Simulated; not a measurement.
Molecular dynamics of Li$_{4}$TiV$_{3}$O$_{8}$

Input file:

```yaml
crystal:
  lattice:
    - [5.154327, -3.004096, 0.0]
    - [5.154327, 3.004096, 0.0]
    - [-3.457196, 0.0, 4.909835]
  atoms:
    - { symbol: Li, position: [0.52127111, 0.04075671, 0.00135776] }
    - { symbol: Li, position: [0.01286836, 0.54163357, 0.01688686] }
    - { symbol: Li, position: [0.091185, -0.03523131, -0.0125145] }
    - { symbol: Li, position: [0.50788366, 0.44715563, -0.04085248] }
    - { symbol: Ti, position: [0.01527031, 0.00323148, 0.48985213] }
    - { symbol: V, position: [-0.01122333, 0.44240413, 0.49494049], spin: 1.5 }
    - { symbol: V, position: [0.50713218, 0.00272423, 0.50704015], spin: 1.5 }
    - { symbol: V, position: [0.48651149, 0.53073766, 0.49311001], spin: 1.5 }
    - { symbol: O, position: [0.73746482, 0.24034348, 0.71279066] }
    - { symbol: O, position: [0.23936343, 0.77190164, 0.71929715] }
    - { symbol: O, position: [0.250423, 0.23237241, 0.75246295] }
    - { symbol: O, position: [0.27632891, 0.26579567, 0.30850362] }
    - { symbol: O, position: [0.73275882, 0.77243391, 0.75251322] }
    - { symbol: O, position: [0.74736392, 0.76890192, 0.31856371] }
    - { symbol: O, position: [0.71146335, 0.2483757, 0.23750758] }
    - { symbol: O, position: [0.25733863, 0.76951692, 0.25958912] }
magnetization:
  spin_polarized: true
basis:
  ecutwfc: 420.0
kpoints:
  mp_grid: { grid: [2, 2, 2] }
hamiltonian:
  xc: pbe
  dispersion: d3bj
scf:
  occupations: { method: fermi_dirac, width: 0.05 }
  lower_state_search: "off"
  max_iter: 73
md:
  timestep: 10
  n_steps: 20
  ensemble: nvt_nose_hoover
  temperature: 1440.0
  initial_velocities: maxwell_boltzmann
  seed: 291657
  nose_hoover: { tau: 50.0, chain_length: 5 }
```

Command:

```bash
$ dft run input.yaml --threads 1 --pin off --max-ram 3072MiB --backend cpu --events-out ev --progress --plain --runs-dir out
```

It goes on from the last frame of an earlier run, with new velocities.

Output, in part (step lines):

```
md step     0: t =     0.00 fs  T =  1440.0 K  F+E_penalty+E_count = -16614.83674398 eV  E_kin = 2.792016 eV  conserved = -16612.04472801 eV  (25 SCF iters)
[... lines left out ...]
```

The steps, from the saved trajectory:

```json
{"time (fs)": "0.0", "T (K)": "1440", "potential energy less start (eV)": "0.000", "conserved less start (meV/atom)": "0.00"}
{"time (fs)": "10.0", "T (K)": "932", "potential energy less start (eV)": "1.202", "conserved less start (meV/atom)": "13.13"}
{"time (fs)": "20.0", "T (K)": "1160", "potential energy less start (eV)": "0.658", "conserved less start (meV/atom)": "3.26"}
{"time (fs)": "30.0", "T (K)": "1408", "potential energy less start (eV)": "0.305", "conserved less start (meV/atom)": "4.02"}
{"time (fs)": "40.0", "T (K)": "1203", "potential energy less start (eV)": "0.827", "conserved less start (meV/atom)": "2.98"}
{"time (fs)": "50.0", "T (K)": "1185", "potential energy less start (eV)": "1.032", "conserved less start (meV/atom)": "2.83"}
{"time (fs)": "60.0", "T (K)": "1350", "potential energy less start (eV)": "0.989", "conserved less start (meV/atom)": "4.95"}
{"time (fs)": "70.0", "T (K)": "1771", "potential energy less start (eV)": "0.389", "conserved less start (meV/atom)": "-2.20"}
{"time (fs)": "80.0", "T (K)": "1909", "potential energy less start (eV)": "0.522", "conserved less start (meV/atom)": "2.03"}
{"time (fs)": "90.0", "T (K)": "1320", "potential energy less start (eV)": "1.981", "conserved less start (meV/atom)": "8.74"}
{"time (fs)": "100.0", "T (K)": "1285", "potential energy less start (eV)": "2.027", "conserved less start (meV/atom)": "-2.07"}
{"time (fs)": "110.0", "T (K)": "1585", "potential energy less start (eV)": "1.780", "conserved less start (meV/atom)": "9.59"}
{"time (fs)": "120.0", "T (K)": "1958", "potential energy less start (eV)": "1.005", "conserved less start (meV/atom)": "-0.68"}
{"time (fs)": "130.0", "T (K)": "1850", "potential energy less start (eV)": "1.321", "conserved less start (meV/atom)": "5.23"}
{"time (fs)": "140.0", "T (K)": "1309", "potential energy less start (eV)": "2.643", "conserved less start (meV/atom)": "25.04"}
{"time (fs)": "150.0", "T (K)": "1805", "potential energy less start (eV)": "1.242", "conserved less start (meV/atom)": "-0.10"}
{"time (fs)": "160.0", "T (K)": "2073", "potential energy less start (eV)": "0.473", "conserved less start (meV/atom)": "-9.11"}
{"time (fs)": "170.0", "T (K)": "1625", "potential energy less start (eV)": "2.008", "conserved less start (meV/atom)": "43.87"}
{"time (fs)": "180.0", "T (K)": "2113", "potential energy less start (eV)": "1.613", "conserved less start (meV/atom)": "91.95"}
{"time (fs)": "190.0", "T (K)": "1908", "potential energy less start (eV)": "1.429", "conserved less start (meV/atom)": "75.14"}
{"time (fs)": "200.0", "T (K)": "1523", "potential energy less start (eV)": "3.051", "conserved less start (meV/atom)": "148.05"}
```

The run went to its last step. The conserved energy changed by up to 150 meV per atom, so the integration failed: the time step of 10 fs is too long for the fastest motions that this run met, and the later frames carry no physical meaning. No Hubbard correction was used and the magnetic state wasn't searched.

Mean squared displacements from the first frame to the last, about the centre of mass: Li 0.59 Å², Ti 0.01 Å², V 0.09 Å², O 0.10 Å².

Last frame:

```xyz
16
Lattice="5.1543 -3.0041 0.0000 5.1543 3.0041 0.0000 -3.4572 0.0000 4.9098" Properties=species:S:1:pos:R:3
Li 2.096 -2.253 0.067
Li 2.320 1.192 -0.144
Li 0.633 -0.257 0.510
Li 4.711 -0.335 -0.001
Ti -1.629 -0.102 2.428
V 0.638 1.712 2.618
V 0.921 -1.536 2.433
V 3.486 -0.103 2.249
O 2.749 -1.204 3.642
O 2.506 1.689 3.852
O -0.034 0.223 3.598
O 1.667 0.085 1.435
O 4.997 0.311 3.579
O 7.002 0.108 1.480
O 4.334 -1.745 1.016
O 4.372 1.325 1.137
```

The run took 8.6 min on 1 thread of Arm Neoverse V1 (shared host), peak memory 0.92 GiB.
